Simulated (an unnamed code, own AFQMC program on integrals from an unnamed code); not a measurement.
# SiGeH (doublet): AFQMC on the coupled-cluster ladder at scale of all distances = 1.275, cc-pVDZ, part 2 of 2

unnamed code, Gaussian basis, and an in-house AFQMC program on its integrals; all values are calculated; cc-pVDZ, frozen cores. The steps go on from the part before.

**9. CCSDT(Q) on UHF**

in.yaml reads:

```yaml
crystal:
  periodic: [false, false, false]
  atoms:
    - {symbol: Si, position_ang: [0.000000, 0.000000, 0.295180]}
    - {symbol: Ge, position_ang: [0.000000, 0.000000, -2.497008]}
    - {symbol: H, position_ang: [0.000000, 0.000000, 2.201828]}
basis:
  gaussian: {orbitals: cc-pVDZ}
magnetization: {spin_polarized: true, initial_magnetization: 1}
correlation: {method: ccsdt_q, electrons: outside_noble_gas}
```

Run with:

```
$ dft run in.yaml --threads 1 --pin off --events-out ev --progress --plain --max-ram 1382MiB
```

Log (excerpt; [...] marks lines left out):

```text
Functional definition: HF
  name "HF"
  cite "Fock, Z. Phys. 61, 126 (1930) doi:10.1007/BF01340294"
  parent pbe
[...]
940 factors; integrals over basis functions are off by at most 2.1e-7 eV
[...]
mean field -64346.94842032 eV, -2364.7067385187 hartree, gradient 2.5e-6 eV, S^2 1.717379; 24 other end points of the search recorded, 0 dependent functions left out
determinant -64346.94842032 eV, -2364.7067385187 hartree, with singles and doubles -64351.43895890 eV, -2364.8717627676 hartree
determinant -64346.81863529 eV, -2364.7019690066 hartree, with singles and doubles -64351.33577097 eV, -2364.8679706813 hartree
determinant -64346.28663122 eV, -2364.6824182176 hartree, with singles and doubles -64350.70464442 eV, -2364.8447772081 hartree
determinant -64346.01279104 eV, -2364.6723547767 hartree, with singles and doubles -64350.46838099 eV, -2364.8360946872 hartree
[...]
determinant -64346.81863529 eV, -2364.7019690066 hartree, with singles and doubles -64351.38013348 eV, -2364.8696009733 hartree
determinant -64345.82991602 eV, -2364.6656342436 hartree, with singles and doubles -64351.37455402 eV, -2364.8693959320 hartree
determinant -64345.60382997 eV, -2364.6573257345 hartree, with singles and doubles -64351.39202818 eV, -2364.8700380955 hartree
19 core orbitals not correlated: weight in the atoms' cores, before any rotation towards them, 1.000 or more for the frozen orbitals, at most 0.000 for the correlated occupied ones
reference -64346.94842032 eV, -2364.7067385187 hartree; 5, 4 occupied and 26, 27 virtual orbitals, 940 factors
second order -3.28372809 eV of doubles, -0.00000000 eV of singles
cycle   1  -3.97767368 eV  change   -6.9e-1 eV  update   1.1e-1
[...]
cycle  47  -4.96240301 eV  change   -1.0e-7 eV  update   1.2e-7
perturbative correction -0.06430406 eV, -0.0023631305 hartree
Total energy: -64351.97512739 eV, -2364.8914665962 hartree
```

Wall time 41 s (1 thread of Arm Neoverse V2, shared host).

From the report: ⟨S²⟩ of the determinant 1.717 (pure doublet: 0.75); correlation -5.0267 eV; T1 0.125; largest double amplitude 0.39. The determinant is far from a pure spin state, so its energy mixes those of several spin states (harmless only where they are near-degenerate, as at dissociation).

**10. CCSD(T) on ROHF**

in.yaml: that of step 9 with these lines changed.

```diff
@@ -8,3 +8,3 @@
   gaussian: {orbitals: cc-pVDZ}
-magnetization: {spin_polarized: true, initial_magnetization: 1}
-correlation: {method: ccsdt_q, electrons: outside_noble_gas}
+magnetization: {spin_polarized: false, initial_magnetization: 1}
+correlation: {method: ccsd_t, electrons: outside_noble_gas, hamiltonian_folder: ham}
```

The command is unchanged.

Log (excerpt; [...] marks lines left out):

```text
Functional definition: HF
  name "HF"
  cite "Fock, Z. Phys. 61, 126 (1930) doi:10.1007/BF01340294"
  parent pbe
[...]
558 factors; integrals over basis functions are off by at most 1.6e-3 eV
[...]
mean field -64345.77390158 eV, -2364.6635757509 hartree, gradient 2.2e-6 eV, S^2 0.750000; 21 other end points of the search recorded, 0 dependent functions left out
[...]
determinant -64345.77390158 eV, -2364.6635757509 hartree, with singles and doubles -64351.34032603 eV, -2364.8681380765 hartree
determinant -64345.75152427 eV, -2364.6627533999 hartree, with singles and doubles -64351.38536380 eV, -2364.8697931839 hartree
determinant -64345.75152427 eV, -2364.6627533999 hartree, with singles and doubles -64351.38536412 eV, -2364.8697931958 hartree
determinant -64345.55389662 eV, -2364.6554907179 hartree, with singles and doubles -64351.38934385 eV, -2364.8699394482 hartree
[...]
determinant -64345.75152427 eV, -2364.6627533999 hartree, with singles and doubles -64351.41123108 eV, -2364.8707437889 hartree
determinant -64345.55389662 eV, -2364.6554907179 hartree, with singles and doubles -64351.38934923 eV, -2364.8699396459 hartree
[...]
unrestricted determinant -64346.94839461 eV, -2364.7067375738 hartree, S^2 1.7174
19 core orbitals not correlated: weight in the atoms' cores, before any rotation towards them, 1.000 or more for the frozen orbitals, at most 0.000 for the correlated occupied ones
reference -64345.55389662 eV, -2364.6554907179 hartree; 5, 4 occupied and 26, 27 virtual orbitals, 558 factors
second order -4.95785071 eV of doubles, -0.02812844 eV of singles
cycle   1  -5.32613090 eV  change   -4.1e-1 eV  update   1.3e-1
[...]
cycle  19  -5.83544585 eV  change    7.0e-6 eV  update   5.3e-6
perturbative correction -0.46998481 eV, -0.0172716232 hartree
WARN: these amplitudes may be one of several solutions (largest doubles amplitude 0.27, level shift 0.19 eV)
Total energy: -64351.85932728 eV, -2364.8872110208 hartree
```

Wall time 17 s (1 thread of Arm Neoverse V2, shared host).

From the report: correlation -6.3054 eV; T1 0.044; largest double amplitude 0.27. The report flags that the cluster equations may have other roots.

This run also writes the integrals to the folder ham.

**11. CCSDT(Q) on ROHF**

in.yaml: that of step 10 with these lines changed.

```diff
@@ -9,2 +9,2 @@
 magnetization: {spin_polarized: false, initial_magnetization: 1}
-correlation: {method: ccsd_t, electrons: outside_noble_gas, hamiltonian_folder: ham}
+correlation: {method: ccsdt_q, electrons: outside_noble_gas}
```

The command is unchanged.

Log (excerpt; [...] marks lines left out):

```text
Functional definition: HF
  name "HF"
  cite "Fock, Z. Phys. 61, 126 (1930) doi:10.1007/BF01340294"
  parent pbe
[...]
940 factors; integrals over basis functions are off by at most 2.1e-7 eV
[...]
mean field -64345.77393015 eV, -2364.6635768011 hartree, gradient 2.4e-6 eV, S^2 0.750000; 21 other end points of the search recorded, 0 dependent functions left out
[...]
determinant -64345.77393015 eV, -2364.6635768011 hartree, with singles and doubles -64351.34035214 eV, -2364.8681390360 hartree
determinant -64345.75154905 eV, -2364.6627543107 hartree, with singles and doubles -64351.38539414 eV, -2364.8697942989 hartree
determinant -64345.55393635 eV, -2364.6554921778 hartree, with singles and doubles -64351.38937423 eV, -2364.8699405646 hartree
determinant -64344.76744133 eV, -2364.6265890190 hartree, with singles and doubles -64349.75229576 eV, -2364.8097790406 hartree
[...]
determinant -64345.75154905 eV, -2364.6627543107 hartree, with singles and doubles -64351.41125971 eV, -2364.8707448412 hartree
determinant -64345.55393635 eV, -2364.6554921778 hartree, with singles and doubles -64351.38937853 eV, -2364.8699407225 hartree
unrestricted determinant -64346.94842032 eV, -2364.7067385187 hartree, S^2 1.7174
19 core orbitals not correlated: weight in the atoms' cores, before any rotation towards them, 1.000 or more for the frozen orbitals, at most 0.000 for the correlated occupied ones
reference -64345.55393635 eV, -2364.6554921778 hartree; 5, 4 occupied and 26, 27 virtual orbitals, 940 factors
second order -4.95787166 eV of doubles, -0.02812828 eV of singles
cycle   1  -5.32613097 eV  change   -4.1e-1 eV  update   1.6e-1
[...]
cycle  30  -6.34837010 eV  change    5.7e-7 eV  update   9.0e-7
perturbative correction -0.07662315 eV, -0.0028158490 hartree
WARN: these amplitudes may be one of several solutions (largest doubles amplitude 0.32, level shift 0.19 eV)
Total energy: -64351.97892961 eV, -2364.8916063251 hartree
```

Wall time 29 s (1 thread of Arm Neoverse V2, shared host).

From the report: correlation -6.4250 eV; T1 0.045; largest double amplitude 0.32. The report flags that the cluster equations may have other roots.

**12. Phaseless AFQMC, CISD trial on ROHF**

It reads the integrals that the CCSD(T) run on this determinant wrote.

Run with:

```
$ afqmc ham --method phaseless --trial cisd --walkers 60 --populations 1 --least-time 40 --time-step 0.005 --steps-per-block 50 --equilibration-blocks 40 --max-blocks 300 --target-error 0.00072 --factor-cut 1e-05 --start spin_pure --seed 9359 --release-times 0.24,0.51,0.99,1.62,2.4 --release-step 0.03 --release-every 4 --taylor-order 6
```

Log:

```text
orbitals 31  electrons 5 4  factors 215 of 558
reference energy -2364.65549072 Eh
CCSD correlation -0.21444814 Eh in 20 cycles, weight of the determinant in the CISD state 0.7619
energy of the start -2364.869937 Eh
 block  time / (1/Eh)  mean weight  energy / Eh
     1     0.250  1.0015  -2364.866777
     2     0.500  0.9989  -2364.867428
     3     0.750  1.0017  -2364.868300
     4     1.000  1.0004  -2364.870724
     5     1.250  0.9992  -2364.872748
     6     1.500  1.0016  -2364.878461
     7     1.750  0.9985  -2364.879494
     8     2.000  1.0008  -2364.878191
     9     2.250  0.9998  -2364.879575
    10     2.500  0.9991  -2364.881595
    17     4.250  0.9997  -2364.877579
    25     6.250  1.0001  -2364.877735
    33     8.250  0.9991  -2364.884059
    41    10.250  0.9999  -2364.878868
    49    12.250  1.0000  -2364.877221
    57    14.250  0.9985  -2364.889271
    65    16.250  1.0010  -2364.882669
    73    18.250  1.0012  -2364.883810
    81    20.250  0.9987  -2364.898337
    89    22.250  0.9983  -2364.892366
    97    24.250  0.9996  -2364.879654
   105    26.250  0.9982  -2364.889395
   113    28.250  1.0013  -2364.880664
   121    30.250  1.0016  -2364.906755
   129    32.250  0.9998  -2364.903043
   137    34.250  0.9993  -2364.886792
   145    36.250  0.9970  -2364.881080
   153    38.250  1.0020  -2364.876745
   161    40.250  0.9992  -2364.883773
   169    42.250  1.0018  -2364.887540
   177    44.250  1.0016  -2364.878553
   185    46.250  1.0007  -2364.905382
   193    48.250  0.9985  -2364.881850
   201    50.250  1.0007  -2364.888189
   209    52.250  0.9982  -2364.891123
   217    54.250  1.0002  -2364.884531
   225    56.250  0.9999  -2364.878617
   233    58.250  1.0002  -2364.884730
   241    60.250  1.0001  -2364.879045
   249    62.250  1.0001  -2364.875047
   257    64.250  0.9989  -2364.890502
   265    66.250  1.0008  -2364.892865
   273    68.250  0.9992  -2364.888871
   281    70.250  1.0026  -2364.889145
   289    72.250  1.0014  -2364.876478
   297    74.250  0.9986  -2364.885296
   305    76.250  0.9997  -2364.900729
   313    78.250  0.9997  -2364.876808
   321    80.250  0.9977  -2364.880891
   329    82.250  1.0014  -2364.900262
   337    84.250  1.0017  -2364.888665
blocks merged  error / Eh  count
     1  0.000531  300
     2  0.000694  150
     4  0.000876  75
     8  0.001021  37
    16  0.000922  18
    32  0.000832  9
released: time / (1/Eh)  energy / Eh  error  mean overlap
  0.24  -2364.886842  0.001119  0.9894
  0.51  -2364.886392  0.001216  0.9846
  0.99  -2364.886905  0.000900  0.9956
  1.62  -2364.887879  0.000951  1.0020
  2.40  -2364.889137  0.001263  1.0070
energy -2364.886558 +/- 0.001021 Eh
```

Energy -64351.8416 ± 0.0278 eV. Caveats: constraint bias not in the error; other roots.

**13. AFQMC on the ladder**

On the ROHF determinant, counted from CCSDT(Q) (a yardstick, not exact):

```tsv
level	energy (eV)	from CCSDT(Q) (meV)	statistical error (meV)
HF	-64345.5539	+6425.0	
MP2	-64350.5399	+1439.1	
CCSD	-64351.3893	+589.6	
CCSD(T)	-64351.8593	+119.6	
CCSDT(Q)	-64351.9789	0.0	
Phaseless AFQMC, CISD trial, step 0.005, 60 walkers	-64351.8416	+137.4	27.8
```

The functionals' totals stand on their own zeros and serve differences with other points: PBE -64394.301 eV; r2SCAN -64405.525 eV; PBE0 -64396.105 eV; B3LYP -64408.522 eV; wB97M-V -64402.635 eV; B2PLYP -64391.693 eV.

**14. Summary of results**

What follows sums up all 2 parts.

```
                                         quantity              value
                    CCSD(T) on ROHF from CCSDT(Q)         +119.6 meV
Phaseless AFQMC, CISD trial on ROHF from CCSDT(Q)  +137.4 ± 27.8 meV
```

**Reading.** On ROHF the phaseless walk with the CISD trial lies +137.4 meV from CCSDT(Q), 5 times its error bar. Error bars are statistical and leave out the constraint, the time step and what remains of the start.
